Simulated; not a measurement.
A run of the program is set up as follows.

File input.yaml:

```yaml
crystal:
  lattice:
    - [2.746386, -1.432366, 0.0]
    - [2.746386, 1.432366, 0.0]
    - [-2.724884, 0.0, 5.002799]
  atoms:
    - { symbol: Cu, position: [0.0, 0.0, 0.0], spin: 0.6 }
    - { symbol: Ni, position: [0.0, 0.0, 0.5], spin: 1.0 }
    - { symbol: O, position: [0.429076, 0.429076, 0.731299] }
    - { symbol: O, position: [0.570924, 0.570924, 0.268701] }
hamiltonian:
  xc: pbesol
  pseudopotentials: { kind: paw }
magnetization:
  spin_polarized: true
  initial_magnetization: 1.6
  spin_locking: { lock_magnetization: hard }
kpoints:
  mp_grid: { grid: [9, 9, 5] }
scf:
  occupations: { method: fermi_dirac, width: 0.05 }
  lower_state_search: "off"
output:
  forces: true
  stress: true
  eigenvalues: true
  write_density: true
  write_potential: true
  elf: true
  volumetric_format: npy
```

Potentials or basis: built-in PAW.

Command:

```bash
$ dft run input.yaml --threads 2 --pin off --max-ram 5632MiB --backend cpu --events-out ev --progress --plain --runs-dir out
```

Question: Predict the pressure.

Answer: -10.1 GPa.

Question: Estimate the largest force.

Answer: 0.487 eV/Å.

Stress tensor (GPa, compression positive):
```
-10.06   0.00   0.72
  0.00 -10.34   0.00
  0.72   0.00  -9.95
```

Caveat: the pressure holds a Pulay correction of +0.8 GPa for the finite cutoff; the total moment is fixed, so each spin has its own Fermi level; the PAW data sets come from PBE, with cores solved anew for the run's functional, which leaves a small shift of forces and pressure; the thresholds are loose for stress.

Cost: the PBEsol single point behind this (4 atoms in its input) needed 55 s on 2 threads of Intel Xeon at 2.5 GHz (Skylake/Cascade Lake), with a peak memory of 0.52 GiB. The host was shared, and the program was a development build.
